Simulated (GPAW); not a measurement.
ErCuSi: equation of state with LDA

ErCuSi:

```
CELL_PARAMETERS angstrom
4.11342 0.00000 0.00000
-2.05671 3.56233 0.00000
0.00000 0.00000 3.68281
ATOMIC_POSITIONS crystal
Er 0.66667 0.33333 0.00000
Cu 0.00000 0.00000 0.50000
Si 0.33333 0.66667 0.50000
```

The cell comes from a database or a generator and needn't be the stable form of this composition.

| Quantity | Value |
| --- | --- |
| Program | GPAW 26.7.0 |
| Task | equation of state |
| Functional | LDA |
| Potentials or basis | the program's PAW data sets (release 1.2.1) made for this functional |
| Cutoff | 800 eV |
| Basis | pw |
| k mesh | 5 × 5 × 5 |
| Occupations | fermi-dirac, width 0.05 eV |
| Spin | collinear spin, ferromagnetic start |
| Starting moments | [3.0, 0.6, 0.0] μB |

| Quantity | Value |
| --- | --- |
| Equilibrium volume | 17.37 Å³/atom |
| Bulk modulus at fixed shape and positions | 100 GPa |
| Pressure derivative of the bulk modulus | 4.5 |

Energy against volume, from the lowest point:
```
volume (Å³/atom)  energy (meV/atom)
          16.909               3.82
          17.269               0.00
          17.629               0.99
          17.989               6.27
          18.348              15.40
          18.708              27.93
          19.068              43.52
```

It took 12 min on 1 thread of Arm Neoverse V2 (shared host), peak memory 0.49 GiB.

Caveat: with this Cu data set, volumes or pressures lay over 1.5 % or 2 GPa off other programs in two to four cells of ten; one-centre terms of the f shell are cut off; the magnetic or orbital state may not be the lowest; the cell was scaled at fixed shape and fractional positions, which overstates the stiffness of a crystal with free parameters, most of all of layers and chains; without U or exact exchange the f levels are misplaced, which can close gaps and shift moments and volumes. The state reached can hang on the start; a lower one may exist.
